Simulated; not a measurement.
# RuH2 (triplet): PBE, BLYP, r2SCAN, B97M-V, PBE0, B3LYP over vertical spin and charge gaps, def2-QZVPP

Aim: run RuH2 (triplet) with these functionals over vertical spin and charge gaps, and hold them against the top wave-function level at the same points.

Computed with an electronic-structure code, Gaussian basis. Level: def2-QZVPP, all electrons in the functionals.

To be run: PBE, BLYP, r2SCAN, B97M-V, PBE0, B3LYP, at charge 0, triplet; charge 0, singlet; charge 0, quintet; charge 1, doublet; charge 1, quartet.

2 further runs of the same task are left out: 2 set aside as unsound or not needed. Runs told in other sessions of the task aren't counted.

### Step 1. What is computed

The geometry is a PBE0/def2-TZVP stationary point (not a proven minimum). No spin-orbit coupling is included. Elements past krypton take def2 core potentials.

3 atoms, charge 0, spin multiplicity 3.

Atoms are counted from 1 here; the program's logs count them from 0.

Bond lengths: Ru1–H2 1.559 Å, Ru1–H3 1.559 Å. Angles: H2–Ru1–H3 75.0°.

Geometry (Å):

```xyz
3

Ru    0.0000    0.0000   -0.0242
H     0.0000    0.9497    1.2127
H     0.0000   -0.9497    1.2127
```

No dispersion term is added; B97M-V holds VV10 nonlocal correlation. B3LYP takes the VWN-RPA correlation.

The geometry shown and the zero of energy belong to the point charge 0, triplet. The yardstick, UCCSD(T), and other wave-function levels (R restricted, U unrestricted, valence and pair active spaces) come from earlier runs.

### Step 2. PBE, charge 0, triplet

Contents of in.yaml:

```yaml
crystal:
  periodic: [false, false, false]
  atoms:
    - {symbol: Ru, position_ang: [0.000000, 0.000000, -0.024187]}
    - {symbol: H, position_ang: [0.000000, 0.949682, 1.212659]}
    - {symbol: H, position_ang: [0.000000, -0.949682, 1.212659]}
basis:
  gaussian: {orbitals: "def2-QZVPP.json"}
magnetization: {spin_polarized: true, initial_magnetization: 2}
hamiltonian: {xc: {name: PBE}}
output: {orbitals: {seedname: orbitals}}
```

Command:

```
> dft run in.yaml --threads 2 --pin off --events-out ev --progress --plain --max-ram 24576MiB --backend cuda --devices 0, --max-vram 18GiB
```

Standard output, shortened:

```text
Functional definition: PBE
  name "PBE"
  cite "Perdew, Burke & Ernzerhof, Phys. Rev. Lett. 77, 3865 (1996) doi:10.1103/PhysRevLett.77.3865"
  parent pbe
[...]
523 factors; their error is unknown
[...]
mean field -2613.33684854 eV, -96.0383578003 hartree, gradient 1.5e-5 eV, S^2 2.008274; 14 other end points of the search recorded, 0 dependent functions left out
reference -2613.33689728 eV, -96.0383595916 hartree; 10, 8 occupied and 138, 140 virtual orbitals, 523 factors
Total energy: -2613.33689728 eV, -96.0383595916 hartree
```

It took 12 s on 1 × H100 (card shared with other runs) with 2 threads of AMD EPYC 7R13, shared host; peak host memory 0.79 GiB.

From the report: ⟨S²⟩ of the determinant 2.008 (pure triplet: 2.00).

### Step 3. PBE, charge 0, singlet

Changes to in.yaml since step 2:

```diff
@@ -8,3 +8,3 @@
   gaussian: {orbitals: "def2-QZVPP.json"}
-magnetization: {spin_polarized: true, initial_magnetization: 2}
+magnetization: {spin_polarized: true, initial_magnetization: 0}
 hamiltonian: {xc: {name: PBE}}
```

Same command.

Standard output, shortened:

```text
Functional definition: PBE
  name "PBE"
  cite "Perdew, Burke & Ernzerhof, Phys. Rev. Lett. 77, 3865 (1996) doi:10.1103/PhysRevLett.77.3865"
  parent pbe
[...]
523 factors; their error is unknown
[...]
mean field -2613.02469134 eV, -96.0268862349 hartree, gradient 6.6e-6 eV, S^2 0.984328; 26 other end points of the search recorded, 0 dependent functions left out
reference -2613.02473563 eV, -96.0268878626 hartree; 9, 9 occupied and 139, 139 virtual orbitals, 523 factors
Total energy: -2613.02473563 eV, -96.0268878626 hartree
```

Wall time 52 s (1 × H100 (card shared with other runs) with 2 threads of AMD EPYC 7R13, shared host); peak host memory 0.8 GiB.

From the report: ⟨S²⟩ of the determinant 0.984 (pure singlet: 0.00). The determinant of PBE (⟨S²⟩ 0.98) is far from a pure spin state, so its energy mixes those of several spin states; that is harmless only where they are near-degenerate.

From charge 0, triplet: +0.312 eV.

### Step 4. PBE, charge 0, quintet

Changes to in.yaml since step 3:

```diff
@@ -8,3 +8,3 @@
   gaussian: {orbitals: "def2-QZVPP.json"}
-magnetization: {spin_polarized: true, initial_magnetization: 0}
+magnetization: {spin_polarized: true, initial_magnetization: 4}
 hamiltonian: {xc: {name: PBE}}
```

Launched as before.

Standard output, shortened:

```text
Functional definition: PBE
  name "PBE"
  cite "Perdew, Burke & Ernzerhof, Phys. Rev. Lett. 77, 3865 (1996) doi:10.1103/PhysRevLett.77.3865"
  parent pbe
[...]
523 factors; their error is unknown
[...]
mean field -2611.33106336 eV, -95.9646465546 hartree, gradient 6.2e-6 eV, S^2 6.006576; 13 other end points of the search recorded, 0 dependent functions left out
reference -2611.33112701 eV, -95.9646488938 hartree; 11, 7 occupied and 137, 141 virtual orbitals, 523 factors
Total energy: -2611.33112701 eV, -95.9646488938 hartree
```

Wall time 33 s (1 × H100 (card shared with other runs) with 2 threads of AMD EPYC 7R13, shared host); peak host memory 0.8 GiB.

From the report: ⟨S²⟩ of the determinant 6.007 (pure quintet: 6.00).

From charge 0, triplet: +2.006 eV.

### Step 5. PBE, charge 1, doublet

Changes to in.yaml since step 4:

```diff
@@ -8,3 +8,4 @@
   gaussian: {orbitals: "def2-QZVPP.json"}
-magnetization: {spin_polarized: true, initial_magnetization: 4}
+total_charge: 1
+magnetization: {spin_polarized: true, initial_magnetization: 1}
 hamiltonian: {xc: {name: PBE}}
```

The command is unchanged.

Standard output, shortened:

```text
Functional definition: PBE
  name "PBE"
  cite "Perdew, Burke & Ernzerhof, Phys. Rev. Lett. 77, 3865 (1996) doi:10.1103/PhysRevLett.77.3865"
  parent pbe
[...]
523 factors; their error is unknown
[...]
mean field -2604.46652192 eV, -95.7123793099 hartree, gradient 2.5e-6 eV, S^2 1.415896; 5 other end points of the search recorded, 0 dependent functions left out
reference -2604.46655849 eV, -95.7123806536 hartree; 9, 8 occupied and 139, 140 virtual orbitals, 523 factors
Total energy: -2604.46655849 eV, -95.7123806536 hartree
```

Wall time 33 s (1 × H100 (card shared with other runs) with 2 threads of AMD EPYC 7R13, shared host); peak host memory 0.8 GiB.

From the report: ⟨S²⟩ of the determinant 1.416 (pure doublet: 0.75). The determinant of PBE (⟨S²⟩ 1.42) is far from a pure spin state, so its energy mixes those of several spin states; that is harmless only where they are near-degenerate.

From charge 0, triplet: +8.870 eV.

### Step 6. PBE, charge 1, quartet

Changes to in.yaml since step 5:

```diff
@@ -9,3 +9,3 @@
 total_charge: 1
-magnetization: {spin_polarized: true, initial_magnetization: 1}
+magnetization: {spin_polarized: true, initial_magnetization: 3}
 hamiltonian: {xc: {name: PBE}}
```

The command is unchanged.

Standard output, shortened:

```text
Functional definition: PBE
  name "PBE"
  cite "Perdew, Burke & Ernzerhof, Phys. Rev. Lett. 77, 3865 (1996) doi:10.1103/PhysRevLett.77.3865"
  parent pbe
[...]
523 factors; their error is unknown
[...]
mean field -2604.85124454 eV, -95.7265176051 hartree, gradient 5.3e-6 eV, S^2 3.760012; 13 other end points of the search recorded, 0 dependent functions left out
reference -2604.85128515 eV, -95.7265190977 hartree; 10, 7 occupied and 138, 141 virtual orbitals, 523 factors
Total energy: -2604.85128515 eV, -95.7265190977 hartree
```

Run time: 11 s. Hardware: 1 × H100 (card shared with other runs) with 2 threads of AMD EPYC 7R13, shared host; peak host memory 0.79 GiB.

From the report: ⟨S²⟩ of the determinant 3.760 (pure quartet: 3.75).

From charge 0, triplet: +8.486 eV.

### Step 7. BLYP, charge 0, triplet

Changes to in.yaml since step 6:

```diff
@@ -8,5 +8,3 @@
   gaussian: {orbitals: "def2-QZVPP.json"}
-total_charge: 1
-magnetization: {spin_polarized: true, initial_magnetization: 3}
-hamiltonian: {xc: {name: PBE}}
-output: {orbitals: {seedname: orbitals}}
+magnetization: {spin_polarized: true, initial_magnetization: 2}
+hamiltonian: {xc: {name: BLYP}}
```

Same command.

Standard output, shortened:

```text
Functional definition: BLYP
  name "BLYP"
  cite "Becke, Phys. Rev. A 38, 3098 (1988) doi:10.1103/PhysRevA.38.3098"
  cite "Lee, Yang & Parr, Phys. Rev. B 37, 785 (1988) doi:10.1103/PhysRevB.37.785"
[...]
523 factors; their error is unknown
[...]
mean field -2612.10393875 eV, -95.9930492015 hartree, gradient 4.1e-6 eV, S^2 2.007898; 14 other end points of the search recorded, 0 dependent functions left out
reference -2612.10421804 eV, -95.9930594650 hartree; 10, 8 occupied and 138, 140 virtual orbitals, 523 factors
Total energy: -2612.10421804 eV, -95.9930594650 hartree
```

It took 22 s on 1 × H100 (card shared with other runs) with 2 threads of AMD EPYC 7R13, shared host; peak host memory 0.79 GiB.

From the report: ⟨S²⟩ of the determinant 2.008 (pure triplet: 2.00).

### Step 8. BLYP, charge 0, singlet

Changes to in.yaml since step 7:

```diff
@@ -8,3 +8,3 @@
   gaussian: {orbitals: "def2-QZVPP.json"}
-magnetization: {spin_polarized: true, initial_magnetization: 2}
+magnetization: {spin_polarized: true, initial_magnetization: 0}
 hamiltonian: {xc: {name: BLYP}}
```

Launched as before.

Standard output, shortened:

```text
Functional definition: BLYP
  name "BLYP"
  cite "Becke, Phys. Rev. A 38, 3098 (1988) doi:10.1103/PhysRevA.38.3098"
  cite "Lee, Yang & Parr, Phys. Rev. B 37, 785 (1988) doi:10.1103/PhysRevB.37.785"
[...]
523 factors; their error is unknown
[...]
mean field -2611.82620052 eV, -95.9828425097 hartree, gradient 6.8e-6 eV, S^2 0.985581; 20 other end points of the search recorded, 0 dependent functions left out
reference -2611.82647769 eV, -95.9828526955 hartree; 9, 9 occupied and 139, 139 virtual orbitals, 523 factors
Total energy: -2611.82647769 eV, -95.9828526955 hartree
```

Run time: 49 s. Hardware: 1 × H100 (card shared with other runs) with 2 threads of AMD EPYC 7R13, shared host; peak host memory 0.8 GiB.

From the report: ⟨S²⟩ of the determinant 0.986 (pure singlet: 0.00). The determinant of BLYP (⟨S²⟩ 0.99) is far from a pure spin state, so its energy mixes those of several spin states; that is harmless only where they are near-degenerate.

From charge 0, triplet: +0.278 eV.

### Step 9. BLYP, charge 0, quintet

Changes to in.yaml since step 8:

```diff
@@ -8,3 +8,3 @@
   gaussian: {orbitals: "def2-QZVPP.json"}
-magnetization: {spin_polarized: true, initial_magnetization: 0}
+magnetization: {spin_polarized: true, initial_magnetization: 4}
 hamiltonian: {xc: {name: BLYP}}
```

Launched as before.

Standard output, shortened:

```text
Functional definition: BLYP
  name "BLYP"
  cite "Becke, Phys. Rev. A 38, 3098 (1988) doi:10.1103/PhysRevA.38.3098"
  cite "Lee, Yang & Parr, Phys. Rev. B 37, 785 (1988) doi:10.1103/PhysRevB.37.785"
[...]
523 factors; their error is unknown
[...]
mean field -2610.01220652 eV, -95.9161794598 hartree, gradient 7.9e-6 eV, S^2 6.005078; 13 other end points of the search recorded, 0 dependent functions left out
reference -2610.01250195 eV, -95.9161903168 hartree; 11, 7 occupied and 137, 141 virtual orbitals, 523 factors
Total energy: -2610.01250195 eV, -95.9161903168 hartree
```

Run time: 16 s. Hardware: 1 × H100 (card shared with other runs) with 2 threads of AMD EPYC 7R13, shared host; peak host memory 0.8 GiB.

From the report: ⟨S²⟩ of the determinant 6.005 (pure quintet: 6.00).

From charge 0, triplet: +2.092 eV.

### Step 10. BLYP, charge 1, doublet

Changes to in.yaml since step 9:

```diff
@@ -8,3 +8,4 @@
   gaussian: {orbitals: "def2-QZVPP.json"}
-magnetization: {spin_polarized: true, initial_magnetization: 4}
+total_charge: 1
+magnetization: {spin_polarized: true, initial_magnetization: 1}
 hamiltonian: {xc: {name: BLYP}}
```

Same command.

Standard output, shortened:

```text
Functional definition: BLYP
  name "BLYP"
  cite "Becke, Phys. Rev. A 38, 3098 (1988) doi:10.1103/PhysRevA.38.3098"
  cite "Lee, Yang & Parr, Phys. Rev. B 37, 785 (1988) doi:10.1103/PhysRevB.37.785"
[...]
523 factors; their error is unknown
[...]
mean field -2603.33619538 eV, -95.6708405756 hartree, gradient 5.6e-6 eV, S^2 1.411570; 6 other end points of the search recorded, 0 dependent functions left out
reference -2603.33645406 eV, -95.6708500818 hartree; 9, 8 occupied and 139, 140 virtual orbitals, 523 factors
Total energy: -2603.33645406 eV, -95.6708500818 hartree
```

It took 38 s on 1 × H100 (card shared with other runs) with 2 threads of AMD EPYC 7R13, shared host; peak host memory 0.8 GiB.

From the report: ⟨S²⟩ of the determinant 1.412 (pure doublet: 0.75). The determinant of BLYP (⟨S²⟩ 1.41) is far from a pure spin state, so its energy mixes those of several spin states; that is harmless only where they are near-degenerate.

From charge 0, triplet: +8.768 eV.

### Step 11. BLYP, charge 1, quartet

Changes to in.yaml since step 10:

```diff
@@ -9,3 +9,3 @@
 total_charge: 1
-magnetization: {spin_polarized: true, initial_magnetization: 1}
+magnetization: {spin_polarized: true, initial_magnetization: 3}
 hamiltonian: {xc: {name: BLYP}}
```

Launched as before.

Standard output, shortened:

```text
Functional definition: BLYP
  name "BLYP"
  cite "Becke, Phys. Rev. A 38, 3098 (1988) doi:10.1103/PhysRevA.38.3098"
  cite "Lee, Yang & Parr, Phys. Rev. B 37, 785 (1988) doi:10.1103/PhysRevB.37.785"
[...]
523 factors; their error is unknown
[...]
mean field -2603.61736501 eV, -95.6811733690 hartree, gradient 4.7e-6 eV, S^2 3.759114; 14 other end points of the search recorded, 0 dependent functions left out
reference -2603.61763098 eV, -95.6811831432 hartree; 10, 7 occupied and 138, 141 virtual orbitals, 523 factors
Total energy: -2603.61763098 eV, -95.6811831432 hartree
```

It took 12 s on 1 × H100 (card shared with other runs) with 2 threads of AMD EPYC 7R13, shared host; peak host memory 0.79 GiB.

From the report: ⟨S²⟩ of the determinant 3.759 (pure quartet: 3.75).

From charge 0, triplet: +8.487 eV.

### Step 12. r2SCAN, charge 0, triplet

Changes to in.yaml since step 11:

```diff
@@ -8,4 +8,3 @@
   gaussian: {orbitals: "def2-QZVPP.json"}
-total_charge: 1
-magnetization: {spin_polarized: true, initial_magnetization: 3}
-hamiltonian: {xc: {name: BLYP}}
+magnetization: {spin_polarized: true, initial_magnetization: 2}
+hamiltonian: {xc: {name: r2SCAN}}
```

Same command.

Standard output, shortened:

```text
Functional definition: r2SCAN
  name "r2SCAN"
  cite "Furness, Kaplan, Ning, Perdew & Sun, J. Phys. Chem. Lett. 11, 8208 (2020) doi:10.1021/acs.jpclett.0c02405"
  cite "Furness, Kaplan, Ning, Perdew & Sun, J. Phys. Chem. Lett. 11, 9248 (2020) doi:10.1021/acs.jpclett.0c03077"
  parent r2scan
[...]
523 factors; their error is unknown
[...]
mean field -2613.77294443 eV, -96.0543840287 hartree, gradient 1.5e-6 eV, S^2 2.014770; 14 other end points of the search recorded, 0 dependent functions left out
reference -2613.77296377 eV, -96.0543847395 hartree; 10, 8 occupied and 138, 140 virtual orbitals, 523 factors
Total energy: -2613.77296377 eV, -96.0543847395 hartree
```

It took 27 s on 1 × H100 (card shared with other runs) with 2 threads of AMD EPYC 7R13, shared host; peak host memory 0.83 GiB.

From the report: ⟨S²⟩ of the determinant 2.015 (pure triplet: 2.00).

### Step 13. r2SCAN, charge 0, singlet

Changes to in.yaml since step 12:

```diff
@@ -8,3 +8,3 @@
   gaussian: {orbitals: "def2-QZVPP.json"}
-magnetization: {spin_polarized: true, initial_magnetization: 2}
+magnetization: {spin_polarized: true, initial_magnetization: 0}
 hamiltonian: {xc: {name: r2SCAN}}
```

The command is unchanged.

Standard output, shortened:

```text
Functional definition: r2SCAN
  name "r2SCAN"
  cite "Furness, Kaplan, Ning, Perdew & Sun, J. Phys. Chem. Lett. 11, 8208 (2020) doi:10.1021/acs.jpclett.0c02405"
  cite "Furness, Kaplan, Ning, Perdew & Sun, J. Phys. Chem. Lett. 11, 9248 (2020) doi:10.1021/acs.jpclett.0c03077"
  parent r2scan
[...]
523 factors; their error is unknown
[...]
mean field -2613.41952748 eV, -96.0413961955 hartree, gradient 5.4e-6 eV, S^2 0.991443; 23 other end points of the search recorded, 0 dependent functions left out
reference -2613.41954594 eV, -96.0413968739 hartree; 9, 9 occupied and 139, 139 virtual orbitals, 523 factors
Total energy: -2613.41954594 eV, -96.0413968739 hartree
```

Run time: 31 s. Hardware: 1 × H100 (card shared with other runs) with 2 threads of AMD EPYC 7R13, shared host; peak host memory 0.83 GiB.

From the report: ⟨S²⟩ of the determinant 0.991 (pure singlet: 0.00). The determinant of r2SCAN (⟨S²⟩ 0.99) is far from a pure spin state, so its energy mixes those of several spin states; that is harmless only where they are near-degenerate.

From charge 0, triplet: +0.353 eV.

### Step 14. r2SCAN, charge 0, quintet

Changes to in.yaml since step 13:

```diff
@@ -8,3 +8,3 @@
   gaussian: {orbitals: "def2-QZVPP.json"}
-magnetization: {spin_polarized: true, initial_magnetization: 0}
+magnetization: {spin_polarized: true, initial_magnetization: 4}
 hamiltonian: {xc: {name: r2SCAN}}
```

Same command.

Standard output, shortened:

```text
Functional definition: r2SCAN
  name "r2SCAN"
  cite "Furness, Kaplan, Ning, Perdew & Sun, J. Phys. Chem. Lett. 11, 8208 (2020) doi:10.1021/acs.jpclett.0c02405"
  cite "Furness, Kaplan, Ning, Perdew & Sun, J. Phys. Chem. Lett. 11, 9248 (2020) doi:10.1021/acs.jpclett.0c03077"
  parent r2scan
[...]
523 factors; their error is unknown
[...]
mean field -2612.06330832 eV, -95.9915560608 hartree, gradient 5.9e-6 eV, S^2 6.014756; 16 other end points of the search recorded, 0 dependent functions left out
reference -2612.06333936 eV, -95.9915572012 hartree; 11, 7 occupied and 137, 141 virtual orbitals, 523 factors
Total energy: -2612.06333936 eV, -95.9915572012 hartree
```

Wall time 35 s (1 × H100 (card shared with other runs) with 2 threads of AMD EPYC 7R13, shared host); peak host memory 0.83 GiB.

From the report: ⟨S²⟩ of the determinant 6.015 (pure quintet: 6.00).

From charge 0, triplet: +1.710 eV.

### Step 15. r2SCAN, charge 1, doublet

Changes to in.yaml since step 14:

```diff
@@ -8,3 +8,4 @@
   gaussian: {orbitals: "def2-QZVPP.json"}
-magnetization: {spin_polarized: true, initial_magnetization: 4}
+total_charge: 1
+magnetization: {spin_polarized: true, initial_magnetization: 1}
 hamiltonian: {xc: {name: r2SCAN}}
```

Launched as before.

Standard output, shortened:

```text
Functional definition: r2SCAN
  name "r2SCAN"
  cite "Furness, Kaplan, Ning, Perdew & Sun, J. Phys. Chem. Lett. 11, 8208 (2020) doi:10.1021/acs.jpclett.0c02405"
  cite "Furness, Kaplan, Ning, Perdew & Sun, J. Phys. Chem. Lett. 11, 9248 (2020) doi:10.1021/acs.jpclett.0c03077"
  parent r2scan
[...]
523 factors; their error is unknown
[...]
mean field -2605.03375744 eV, -95.7332248305 hartree, gradient 3.3e-6 eV, S^2 1.509224; 8 other end points of the search recorded, 0 dependent functions left out
reference -2605.03377135 eV, -95.7332253416 hartree; 9, 8 occupied and 139, 140 virtual orbitals, 523 factors
Total energy: -2605.03377135 eV, -95.7332253416 hartree
```

It took 39 s on 1 × H100 (card shared with other runs) with 2 threads of AMD EPYC 7R13, shared host; peak host memory 0.83 GiB.

From the report: ⟨S²⟩ of the determinant 1.509 (pure doublet: 0.75). The determinant of r2SCAN (⟨S²⟩ 1.51) is far from a pure spin state, so its energy mixes those of several spin states; that is harmless only where they are near-degenerate.

From charge 0, triplet: +8.739 eV.

### Step 16. r2SCAN, charge 1, quartet

Changes to in.yaml since step 15:

```diff
@@ -9,3 +9,3 @@
 total_charge: 1
-magnetization: {spin_polarized: true, initial_magnetization: 1}
+magnetization: {spin_polarized: true, initial_magnetization: 3}
 hamiltonian: {xc: {name: r2SCAN}}
```

Same command.

Standard output, shortened:

```text
Functional definition: r2SCAN
  name "r2SCAN"
  cite "Furness, Kaplan, Ning, Perdew & Sun, J. Phys. Chem. Lett. 11, 8208 (2020) doi:10.1021/acs.jpclett.0c02405"
  cite "Furness, Kaplan, Ning, Perdew & Sun, J. Phys. Chem. Lett. 11, 9248 (2020) doi:10.1021/acs.jpclett.0c03077"
  parent r2scan
[...]
523 factors; their error is unknown
[...]
mean field -2605.48120851 eV, -95.7496683540 hartree, gradient 2.4e-6 eV, S^2 3.766758; 14 other end points of the search recorded, 0 dependent functions left out
reference -2605.48122338 eV, -95.7496689005 hartree; 10, 7 occupied and 138, 141 virtual orbitals, 523 factors
Total energy: -2605.48122338 eV, -95.7496689005 hartree
```

It took 12 s on 1 × H100 (card shared with other runs) with 2 threads of AMD EPYC 7R13, shared host; peak host memory 0.82 GiB.

From the report: ⟨S²⟩ of the determinant 3.767 (pure quartet: 3.75).

From charge 0, triplet: +8.292 eV.

### Step 17. B97M-V, charge 0, triplet

Changes to in.yaml since step 16:

```diff
@@ -8,4 +8,3 @@
   gaussian: {orbitals: "def2-QZVPP.json"}
-total_charge: 1
-magnetization: {spin_polarized: true, initial_magnetization: 3}
-hamiltonian: {xc: {name: r2SCAN}}
+magnetization: {spin_polarized: true, initial_magnetization: 2}
+hamiltonian: {xc: {name: B97M-V}}
```

Same command.

Standard output, shortened:

```text
Functional definition: B97M-V
  name "B97M-V"
  cite "Mardirossian & Head-Gordon, J. Chem. Phys. 142, 074111 (2015) doi:10.1063/1.4907719"
  cite "Becke, J. Chem. Phys. 107, 8554 (1997) doi:10.1063/1.475007"
  cite "Vydrov & Van Voorhis, J. Chem. Phys. 133, 244103 (2010) doi:10.1063/1.3521275"
  # Of w^i u^j: cxij and so on, Table III.
[...]
  gx(w, u) = cx00 + cx01*u + cx02*u^2 + (cx10 + cx11*u)*w
[...]
  gos(w, u) = cos00 + cos01*u + cos03*u^3 + cos10*w + cos32*w^3*u^2
[...]
      + integral(e_c_pw_mod_opposite_spin*gos(b97_w_opposite, b97_u_opposite)) + vv10(b, c)
523 factors; their error is unknown
[...]
mean field -2612.55811505 eV, -96.0097398727 hartree, gradient 8.0e-6 eV, S^2 2.016399; 12 other end points of the search recorded, 0 dependent functions left out
reference -2612.55818444 eV, -96.0097424226 hartree; 10, 8 occupied and 138, 140 virtual orbitals, 523 factors
Total energy: -2612.55818444 eV, -96.0097424226 hartree
```

It took 25 s on 1 × H100 (card shared with other runs) with 2 threads of AMD EPYC 7R13, shared host; peak host memory 0.89 GiB.

From the report: ⟨S²⟩ of the determinant 2.016 (pure triplet: 2.00).

(Part 1 of 2 ends here.)
